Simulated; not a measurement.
**Ti (Titanium) (100): surface energy and levels**

This session takes Ti (Titanium) and sets out to cut the (100) surface, relax it and get its surface energy and levels.

Method: DFT PBEsol, scalar-relativistic, plane waves, PAW.

1 further run of the same task is left out (set aside as unsound or not needed).

## Step 1: The structure to begin with

The structure is hexagonal, space group P6_3/mmc (No. 194). The conventional cell has a = 2.900 Å, b = 2.900 Å, c = 4.591 Å, α = 90.00°, β = 90.00°, γ = 120.00°. Ti (site symmetry -6m2) has 12 Ti at 2.84 to 2.90 Å as nearest neighbours.

Structure file:

```
CELL_PARAMETERS angstrom
2.90048 0.00000 0.00000
-1.45024 2.51189 0.00000
0.00000 0.00000 4.59092
ATOMIC_POSITIONS crystal
Ti 0.33333 0.66667 0.25000
Ti 0.66667 0.33333 0.75000
```

This cell was relaxed beforehand with the same method: volume 16.72 Å³/atom, gap on the mesh none (metal).

## Step 2: The bulk in the cell of the plane

Contents of input.yaml:

```yaml
crystal:
  lattice:
    - [2.9004758373, 0.0, 0.0]
    - [0.0, 4.5909212533, 0.0]
    - [1.4502379187, 0.0, 2.5118857582]
  atoms:
    - { symbol: Ti, position: [0.3333333333, 0.75, 0.3333333333] }
    - { symbol: Ti, position: [0.6666666667, 0.25, 0.6666666667] }
basis:
  ecutwfc: 420
kpoints:
  mp_grid: { grid: [12, 8, 14] }
hamiltonian:
  xc: pbesol
scf:
  occupations: { method: gaussian, width: 0.1 }
output:
  forces: true
  stress: true
  eigenvalues: true
```

On the command line:

```sh
dft run input.yaml --threads 1 --pin off --max-ram 2560MiB --backend cpu --events-out ev --progress --plain --runs-dir out
```

Log (excerpt; [...] marks lines left out):

```text
Warning: crystal.symmetry: narrowed to the stabiliser of the k-point mesh — unitary ops 24 → 4; excluded 20 operations that carry a point of the 12×8×14 mesh (shift [0, 0, 0]) off the mesh (the run samples exactly the mesh kpoints.mp_grid names, as under crystal.symmetry.detect: false, [...]
Warning: RAYON_NUM_THREADS=1 ignored (pool sized by the plan → 1); use --threads N
[...]
Pseudopotentials: kind: paw
Pseudopotential: Ti, paw, valence charge 12, recommended cutoff 420 eV (normal), Ti.paw
Functional definition: PBEsol
[...]
Crystal: 2 atoms, lattice volume = 33.448 Å³
Basis set: ecut = 420 eV, 627 PW (Γ), exchange–correlation on 40×64×40 points (8 copies of the dense FFT grid, shifted against one another)
Bands: 16, of which v1, the nominal top of the filled ones, is band 12 counted from 1 (11 counted from 0)
Symmetry: 4 space group operations
k-points: 430 of 1344
[...]
SCF iter   1: F=—  HF=-4947.804698 eV  |F-HF|=—  |Δ(HF+E_count)|=         —  Δρ=8.54e-3  dr2=1.86e-2  ethr=1.77e-3  ⟨swp⟩=3.6  Hψ=27598  notcnv=0
[...]
SCF iter   6: F=-4947.798097 eV  HF=-4947.798097 eV  |F-HF|=1.86e-10  |Δ(HF+E_count)|=   1.17e-8  Δρ=1.09e-6  dr2=2.68e-10  ethr=1.09e-10  ⟨swp⟩=1.6  Hψ=21279  notcnv=0
[...]
SCF converged after 6 iterations
Free energy (F): -4947.798097 eV
[...]
E sigma→0 (E₀):  -4947.793576 eV
Entropy (-TS):   -0.009042 eV (-4.521 meV/atom)
Fermi energy:    13.868863 eV
[...]
--- Forces (eV/Å), atoms counted from 1 ---
  atom   1  Ti     0.00271967     0.00000000    -0.00153517
  atom   2  Ti    -0.00271967     0.00000000     0.00153517
[...]
--- Stress (GPa, compression-positive) ---
       -0.013605       0.000000       0.018583
        0.000000       0.105967      -0.000000
        0.018583      -0.000000       0.017402
  P = ⅓ Tr σ = 0.0366 GPa (0.366 kbar)
--- Band table (eV; the first three rows and the last of 430) ---
  k-point 0: bands = ["-42.6639", "-42.4993", "-19.4232", "-18.6895", "-18.6890", "-18.6057", "-18.5740", "-18.5734", "7.5851", "11.0735", "14.6523", "14.6523", "14.7410", "14.7869", "15.1850", "15.1850"]
[...]
```

It took 10 s on 1 thread of Arm Neoverse V1, shared host; peak memory 0.46 GiB.

Bulk reference and slab share their plane, in-plane mesh and smearing. Its energy with the smearing taken to zero: -2473.8968 eV/atom.

## Step 3: Cutting the (100) slab

Miller indices refer to the conventional cell of the relaxed bulk, P6_3/mmc (No. 194): a = 2.900 Å, b = 2.900 Å, c = 4.591 Å, α = 90.00°, β = 90.00°, γ = 120.00°.

The slab is a (100) slab, 13.4 Å thick as cut, with 15 Å of vacuum; its outer planes are Ti (top) and Ti (bottom).

The slab as cut. Its planes from the bottom up:

```csv
plane,atoms per cell,height over the lowest (Å)
1,Ti,0.00
2,Ti,0.84
3,Ti,2.51
4,Ti,3.35
5,Ti,5.02
6,Ti,5.86
7,Ti,7.54
8,Ti,8.37
9,Ti,10.05
10,Ti,10.88
11,Ti,12.56
12,Ti,13.40
```

## Step 4: The slab as cut, atoms at the bulk's places

A dipole layer in the vacuum cancels the field that periodic copies would set up if the slab's two faces differ.

Contents of input.yaml:

```yaml
crystal:
  lattice:
    - [2.9004758373, 0.0, 0.0]
    - [0.0, 4.5909212533, 0.0]
    - [0.0, 0.0, 28.3967240436]
  atoms:
    - { symbol: Ti, position: [0.0, 0.75, 0.2641149729] }
    - { symbol: Ti, position: [0.5, 0.25, 0.2936006012] }
    - { symbol: Ti, position: [0.5, 0.75, 0.352571858] }
    - { symbol: Ti, position: [0.0, 0.25, 0.3820574864] }
    - { symbol: Ti, position: [0.0, 0.75, 0.4410287432] }
    - { symbol: Ti, position: [0.5, 0.25, 0.4705143716] }
    - { symbol: Ti, position: [0.5, 0.75, 0.5294856284] }
    - { symbol: Ti, position: [0.0, 0.25, 0.5589712568] }
    - { symbol: Ti, position: [0.0, 0.75, 0.6179425136] }
    - { symbol: Ti, position: [0.5, 0.25, 0.647428142] }
    - { symbol: Ti, position: [0.5, 0.75, 0.7063993988] }
    - { symbol: Ti, position: [0.0, 0.25, 0.7358850271] }
basis:
  ecutwfc: 420
kpoints:
  mp_grid: { grid: [12, 8, 1] }
hamiltonian:
  xc: pbesol
scf:
  occupations: { method: gaussian, width: 0.1 }
output:
  forces: true
  stress: true
  eigenvalues: true
  write_density: true
  write_potential: true
  elf: true
  volumetric_format: npy
efield:
  axis: 3
  dipole_correction: true
```

On the command line:

```sh
dft run input.yaml --threads 1 --pin off --max-ram 2560MiB --backend cpu --events-out ev --progress --plain --runs-dir out
```

Log:

```text
Warning: RAYON_NUM_THREADS=1 ignored (pool sized by the plan → 1); use --threads N
Engine: dft, aarch64-unknown-linux-gnu
Pseudopotentials: kind: paw
Pseudopotential: Ti, paw, valence charge 12, recommended cutoff 420 eV (normal), Ti.paw
Functional definition: PBEsol
  exchange = pbesol_x
  correlation = pbesol_c
Crystal: 12 atoms, lattice volume = 378.127 Å³
Basis set: ecut = 420 eV, 7353 PW (Γ), exchange–correlation on 40×64×384 points (8 copies of the dense FFT grid, shifted against one another)
Bands: 87, of which v1, the nominal top of the filled ones, is band 72 counted from 1 (71 counted from 0)
Symmetry: 4 space group operations
k-points: 35 of 96
Non-local potential: Ti, projectors of the file, l = 0: 3, l = 1: 2, l = 2: 3, l = 3: 1
PAW form: soft (Blöchl's): semilocal exchange-correlation on the pseudo side does not see the compensation charge
PAW frozen core: Ti, regenerated for the run's functional, and the local potential with it (the file was generated under x = pbe(κ = 0.804, μ = 0.2195149727645171), c = pbe(β = 0.06672455060314922))
PAW one-centre angular grid: Ti, 590 points (default); XC on 64 Gauss nodes
Initial density: superposition of atomic densities (neutral atoms: chi_scale 0, normalization atom), corrected by the library's trained network
Initial wavefunctions: pseudopotential atomic-orbital guess
Functional: x = pbesol(κ = 0.804, μ = 0.12345679012345678), c = pbesol(β = 0.046)
SCF iter   1: F=—  HF=-29683.078293 eV  |F-HF|=—  |Δ(HF+E_count)|=         —  Δρ=7.18e-3  dr2=2.12e-1  ethr=1.77e-3  p=0.000 e·Å  D=7.41e-14 V/Å  ΔV_dip=-0.00 eV  dr2_dipole=3.35e-7  V_vac-E_F(+/−)=3.87/3.87 eV  ⟨swp⟩=9.4  Hψ=13862  notcnv=0
efield: sawtooth ramp at fractional position 0.9500 (placed from the atoms, in the widest stretch of the axis that holds none; the zero of the levels goes with the place), width 0.1000; the density the first Hamiltonian is built on has a dipole p = 0.000 e·Å; the dipole correction subtracts the counter field D = 7.41e-14 V/Å, which shifts the + side's vacuum level by -0.00 eV against the − side's; the planar-averaged density in the ramp window peaks in size at 8.0e-5 e/Å³
preconditioner: auto → LDOS  [metal: Δε(μ)=0.010 eV  Ē_g=2.302 eV  σ=0.100 eV  W_gap=0.06  n_scr=68 (ndim 8)  ℏωp=13.2 eV  f_vac=0.410  D(μ)=18.12/eV (n_scr^D=180)  β→1.0]
SCF iter   2: F=—  HF=-29683.063538 eV  |F-HF|=—  |Δ(HF+E_count)|=   1.48e-2  Δρ=4.42e-3  dr2=7.64e-2  ethr=1.47e-4  p=0.000 e·Å  D=1.34e-5 V/Å  ΔV_dip=-0.00 eV  dr2_dipole=1.88e-7  V_vac-E_F(+/−)=3.91/3.91 eV  ⟨swp⟩=3.2  Hψ=7329  notcnv=0  defer=104
SCF iter   3: F=—  HF=-29683.049553 eV  |F-HF|=—  |Δ(HF+E_count)|=   1.40e-2  Δρ=8.77e-4  dr2=5.81e-3  ethr=5.30e-5  p=0.000 e·Å  D=6.35e-6 V/Å  ΔV_dip=-0.00 eV  dr2_dipole=1.66e-7  V_vac-E_F(+/−)=3.89/3.89 eV  ⟨swp⟩=3.3  Hψ=6309  notcnv=0  defer=104
SCF iter   4: F=—  HF=-29683.049416 eV  |F-HF|=—  |Δ(HF+E_count)|=   1.37e-4  Δρ=2.51e-4  dr2=4.15e-4  ethr=4.04e-6  p=0.000 e·Å  D=2.59e-6 V/Å  ΔV_dip=-0.00 eV  dr2_dipole=2.24e-9  V_vac-E_F(+/−)=3.89/3.89 eV  ⟨swp⟩=2.1  Hψ=3807  notcnv=0  defer=104
SCF iter   5: F=—  HF=-29683.049527 eV  |F-HF|=—  |Δ(HF+E_count)|=   1.11e-4  Δρ=1.42e-4  dr2=1.28e-4  ethr=2.88e-7  p=0.000 e·Å  D=9.44e-7 V/Å  ΔV_dip=-0.00 eV  dr2_dipole=5.83e-9  V_vac-E_F(+/−)=3.88/3.88 eV  ⟨swp⟩=2.9  Hψ=5382  notcnv=0  defer=104
SCF iter   6: F=—  HF=-29683.049523 eV  |F-HF|=—  |Δ(HF+E_count)|=   4.38e-6  Δρ=5.11e-5  dr2=3.62e-5  ethr=8.89e-8  p=0.000 e·Å  D=3.87e-7 V/Å  ΔV_dip=-0.00 eV  dr2_dipole=6.87e-10  V_vac-E_F(+/−)=3.88/3.88 eV  ⟨swp⟩=2.0  Hψ=4623  notcnv=0  defer=104
SCF iter   7: F=—  HF=-29683.049409 eV  |F-HF|=—  |Δ(HF+E_count)|=   1.13e-4  Δρ=3.27e-5  dr2=7.09e-6  ethr=2.52e-8  p=0.000 e·Å  D=1.14e-7 V/Å  ΔV_dip=-0.00 eV  dr2_dipole=1.97e-13  V_vac-E_F(+/−)=3.87/3.87 eV  ⟨swp⟩=2.1  Hψ=3895  notcnv=0  defer=104
SCF iter   8: F=—  HF=-29683.049410 eV  |F-HF|=—  |Δ(HF+E_count)|=   1.58e-7  Δρ=5.78e-6  dr2=2.41e-7  ethr=4.92e-9  p=0.000 e·Å  D=8.57e-9 V/Å  ΔV_dip=-0.00 eV  dr2_dipole=2.16e-11  V_vac-E_F(+/−)=3.87/3.87 eV  ⟨swp⟩=2.4  Hψ=4179  notcnv=0  defer=104
SCF iter   9: F=-29683.049410 eV  HF=-29683.049410 eV  |F-HF|=2.66e-8  |Δ(HF+E_count)|=   1.93e-7  Δρ=3.53e-6  dr2=7.53e-8  ethr=6.94e-11  p=-0.000 e·Å  D=-8.44e-9 V/Å  ΔV_dip=0.00 eV  dr2_dipole=1.01e-11  V_vac-E_F(+/−)=3.87/3.87 eV  ⟨swp⟩=22.7  Hψ=25207  notcnv=0
SCF 1 converged in 9 iterations: F = -29683.049410 eV  dr2 = 7.53e-8
WARN: The output density's exchange-correlation potential varies sharply where the density is thin. Do not read a vacuum level from v_tot or v_xc, or from such a field of the output density. On a cell that repeats whose density bears no net charge and no dipole along the vacuum's axis use v_es (v_loc + v_h of the components); under efield.dipole_correction with no amplitude use v_es + v_field, which holds any external_charges[].barrier, or the levels of the report's work_function block, which leave it out; under a non-zero efield.amplitude the vacuum is tilted and has no level; on a cell that repeats and bears such a dipole with no correction it is tilted too, and efield.dipole_correction with no amplitude gives each side of its ramp a level where efield: is served; in a cell that repeats whose density bears a net charge (total_charge, or a fill off its count) it is curved and has none; of a slab under crystal.periodic whose density bears no net charge use v_es, which has a level on each side, short of where the two are joined; of another it falls or rises all the way out and has none; of a slab beside external_charges read slab_vacuum_level instead, which it has where they leave it neutral. The grid or the basis barely resolves most such structure, and the values can differ between equally converged runs; as a rule a tighter scf.convergence.dr2_threshold does not remove it. Where the density itself ripples (under the LDA too) a higher basis.ecutwfc lessens it. The files hold the spikes' plane waves up to the density's cutoff. Files: v_tot_of_output_density and the like, and their columns of v_z.tsv (output.write_potential); v_xc_of_output_density and the like, and their columns of v_comp_z.tsv (output.write_potential_components). Measured: with its Gaussian average of σ = 0.25 Å subtracted twice, the exchange-correlation potential is over 0.1 eV at 2844 of the grid points where the equally averaged density (valence and model cores) is under 1e-3 e/Å³, and 0.790 eV at the most among them, at an averaged density of 1.3e-7 e/Å³. The input density's (outcome.potential() and, of a run that writes arrays, v_tot and v_xc) is over 0.1 eV, so measured, at 18 points of its own thin density, 0.149 eV at the most. See output.write_potential in the manual, Limitations
SCF converged after 9 iterations
Free energy (F): -29683.049410 eV
Harris-Foulkes:  -29683.049410 eV  (|F-HF|=2.66e-8)
Internal energy: -29682.955581 eV  (E = F + TS)
E sigma→0 (E₀):  -29683.002495 eV
Entropy (-TS):   -0.093829 eV (-7.819 meV/atom)
Fermi energy:    5.648849 eV
Dipole field:    D = -0.000003 V/Å  (p = -0.000007 e·Å, saw-weighted, corrected)
Work function:   Φ+ = 3.8701 eV   Φ− = 3.8701 eV
Levels:          The Fermi level and band energies are counted from a zero that moves with the ramp; work functions are not
--- Per-component energies (eV) ---
  E_band       = -2986.067740
  E_kinetic    = 3268.754797
  E_local      = -158365.914122  (includes V_loc(G=0)·N_el)
  E_nonlocal   = 116.604262
  E_hartree    = 77748.774739
  E_xc         = -1157.398817
  E_vxc        = -1454.055493  (∫ρ·V_xc dr)
  E_paw        = -12271.660567  (= ΣΔE_a)
  E_vpaw       = -2049.007242  (= ΣTr[D̂ρ^β])
  E_aug_tail   = 0.001293  (compensation charges beyond the density's cutoff)
  E_efield     = 0.000000  (sawtooth field / dipole correction)
  E_vefield    = 0.000000  (∫n·V_field dr)
  E_ewald      = 60976.210222
  E_core_change = 1.672612  (= ΣΔE_core)
  E_smearing   = -0.093829  (= −TS)
  E_closure    = 0.000000  (closes the sum)
  Σ components = -29683.049410   (vs F -29683.049410, Δ=0.00e0)
--- Forces (eV/Å), atoms counted from 1 ---
  atom   1  Ti     0.00000000     0.00000000     0.28731289
  atom   2  Ti     0.00000000     0.00000000     0.13386396
  atom   3  Ti     0.00000000     0.00000000    -0.27410397
  atom   4  Ti     0.00000000     0.00000000    -0.04237332
  atom   5  Ti     0.00000000     0.00000000    -0.08155988
  atom   6  Ti     0.00000000     0.00000000    -0.04315353
  atom   7  Ti     0.00000000     0.00000000     0.04315347
  atom   8  Ti     0.00000000     0.00000000     0.08155993
  atom   9  Ti     0.00000000     0.00000000     0.04237363
  atom  10  Ti     0.00000000     0.00000000     0.27410480
  atom  11  Ti     0.00000000     0.00000000    -0.13386299
  atom  12  Ti     0.00000000     0.00000000    -0.28731371
  max |Σ_I F_I| component: 1.28e-6 eV/Å
--- Stress (GPa, compression-positive) ---
       -1.741857       0.000000       0.000000
        0.000000      -1.726554       0.000000
        0.000000       0.000000      -1.056608
  P = ⅓ Tr σ = -1.5083 GPa (-15.083 kbar)
--- Band table (eV; the first three rows and the last of 35) ---
  k-point 0: bands = ["-51.0822", "-51.0822", "-50.8851", "-50.8724", "-50.8194", "-50.7793", "-50.7664", "-50.7510", "-50.7369", "-50.7368", "-50.6953", "-50.6828", "-27.6540", "-27.6533", "-27.6527", "-27.6409", "-27.5774", "-27.5195", "-27.4371", "-27.4184", "-27.3348", "-27.3259", "-27.2741", "-27.1976", "-27.1763", "-27.1761", "-27.1698", "-27.0636", "-27.0602", "-27.0531", "-27.0484", "-27.0421", "-27.0322", "-26.9926", "-26.9686", "-26.9570", "-26.9565", "-26.9525", "-26.9297", "-26.9213", "-26.9131", "-26.8777", "-26.8719", "-26.8628", "-26.8349", "-26.8333", "-26.8267", "-26.7962", "-0.4662", "0.0057", "0.7193", "1.5574", "2.3642", "2.9602", "3.0097", "3.3443", "3.4506", "3.6996", "3.7567", "3.7839", "3.8949", "4.0778", "4.5623", "5.0364", "5.0379", "5.0634", "5.2012", "5.2648", "5.6061", "5.7926", "5.9555", "5.9597", "6.1535", "6.2423", "6.2758", "6.3293", "6.4269", "6.4699", "6.4923", "6.5351", "6.5675", "6.6077", "6.6476", "6.6768", "6.7461", "6.8142", "6.8270"]
  k-point 1: bands = ["-51.0806", "-51.0806", "-50.8797", "-50.8677", "-50.8156", "-50.7789", "-50.7675", "-50.7506", "-50.7415", "-50.7413", "-50.7002", "-50.6859", "-27.6683", "-27.6682", "-27.6203", "-27.6085", "-27.5534", "-27.5076", "-27.4613", "-27.4555", "-27.3247", "-27.2784", "-27.2684", "-27.2245", "-27.1712", "-27.1711", "-27.1567", "-27.0980", "-27.0574", "-27.0421", "-27.0375", "-27.0303", "-27.0278", "-26.9916", "-26.9718", "-26.9628", "-26.9567", "-26.9540", "-26.9424", "-26.9172", "-26.9132", "-26.8996", "-26.8785", "-26.8689", "-26.8534", "-26.8326", "-26.8325", "-26.8011", "-0.3311", "0.1347", "0.8358", "1.6502", "2.4077", "2.8973", "2.9467", "3.3022", "3.4746", "3.6487", "3.7306", "3.8418", "4.0441", "4.1586", "4.4833", "4.8799", "4.9735", "5.0445", "5.0697", "5.3114", "5.6596", "5.7051", "5.8823", "5.9833", "6.2096", "6.2398", "6.3212", "6.3502", "6.3814", "6.4567", "6.5085", "6.5175", "6.5400", "6.5675", "6.6491", "6.6723", "6.6740", "6.7031", "6.7196"]
  k-point 2: bands = ["-51.0769", "-51.0769", "-50.8644", "-50.8545", "-50.8051", "-50.7791", "-50.7698", "-50.7578", "-50.7546", "-50.7440", "-50.7137", "-50.6946", "-27.6830", "-27.6826", "-27.5452", "-27.5415", "-27.5054", "-27.4961", "-27.4742", "-27.4715", "-27.3838", "-27.2988", "-27.2178", "-27.1816", "-27.1578", "-27.1577", "-27.1444", "-27.1224", "-27.0610", "-27.0413", "-27.0321", "-27.0274", "-27.0186", "-26.9933", "-26.9824", "-26.9814", "-26.9779", "-26.9685", "-26.9503", "-26.9291", "-26.9208", "-26.9079", "-26.8945", "-26.8859", "-26.8814", "-26.8489", "-26.8395", "-26.8149", "0.0614", "0.5095", "1.1738", "1.9171", "2.5395", "2.6969", "2.8323", "3.0765", "3.4645", "3.5102", "3.6120", "3.6732", "4.3472", "4.3776", "4.5058", "4.6771", "4.8451", "4.9303", "5.1407", "5.3570", "5.4371", "5.7458", "5.9258", "5.9536", "6.0925", "6.1489", "6.1887", "6.2327", "6.2487", "6.3544", "6.3668", "6.4361", "6.4922", "6.5493", "6.5643", "6.5962", "6.6458", "6.6721", "6.6995"]
  k-point 34: bands = ["-51.0273", "-51.0273", "-50.7608", "-50.7608", "-50.7475", "-50.7475", "-50.7407", "-50.7407", "-50.7074", "-50.7074", "-50.7043", "-50.7043", "-27.6185", "-27.6185", "-27.6151", "-27.6151", "-27.5801", "-27.5801", "-27.5348", "-27.5348", "-27.4903", "-27.4903", "-27.4721", "-27.4721", "-27.4484", "-27.4484", "-27.1926", "-27.1926", "-27.1440", "-27.1440", "-27.1037", "-27.1037", "-27.0865", "-27.0865", "-27.0345", "-27.0345", "-27.0341", "-27.0341", "-27.0017", "-27.0017", "-26.9954", "-26.9954", "-26.9712", "-26.9712", "-26.9461", "-26.9461", "-26.9461", "-26.9461", "3.0815", "3.0815", "3.0861", "3.0861", "3.3279", "3.3279", "3.3576", "3.3576", "3.5997", "3.5997", "3.9240", "3.9240", "4.7814", "4.7814", "4.8482", "4.8482", "4.8788", "4.8788", "4.9925", "4.9925", "5.0314", "5.0314", "5.2961", "5.2961", "5.6441", "5.6441", "5.8904", "5.8904", "6.1735", "6.1735", "6.2991", "6.2991", "6.5691", "6.5691", "6.9386", "6.9386", "7.2186", "7.2186", "7.3305"]
```

Run time: 3.6 min. Hardware: 1 thread of Arm Neoverse V1, shared host; peak memory 1 GiB.

Read from this run: work function 3.87 eV.

Density in a lattice plane of the grid's cell (edges 2.90 and 28.40 Å, at 0.250 of the third edge), which holds Ti.

Ten even steps from ' ' (0.00 e/Å³) to '@' (9.81 e/Å³):
```
            
            
            
            
##--      --
            
    ++@@++  
            
@@==      ==
            
    ..--..  
++::      ::
            
    ==@@==  
            
            
            
            
            
            
```
Columns run along the first of these edges and rows up along the second, over one cell in 6 and 20 even steps from the bottom left corner. Atoms in the plane (fractional): Ti at (0.50, 0.29), Ti at (0.00, 0.38), Ti at (0.50, 0.47), Ti at (0.00, 0.56), Ti at (0.50, 0.65), Ti at (0.00, 0.74).

ELF in the same plane.

Ten even steps from ' ' (0.00) to '@' (0.70):
```
            
            
            
    ::==::  
**%%..::..%%
..::++%%++::
--::@@  @@::
------::----
--%%::++::%%
==::::==::::
@@--**@@**--
%%##..--..##
--::++@@++::
==--@@::@@--
@@++..  ..++
==--::::::--
            
            
            
            
```
Columns run along the first of these edges and rows up along the second, over one cell in 6 and 20 even steps from the bottom left corner. Atoms in the plane (fractional): Ti at (0.50, 0.29), Ti at (0.00, 0.38), Ti at (0.50, 0.47), Ti at (0.00, 0.56), Ti at (0.50, 0.65), Ti at (0.00, 0.74).

Both are smooth fields of the valence electrons: close to the nuclei they are not physical.

Maxima of ELF outside the ion cores: 0.76 between the atoms, 2.0 Å from Ti; 0.70 outside the outer layer, 1.8 Å from Ti.

(Continued in part 2 of 2.)
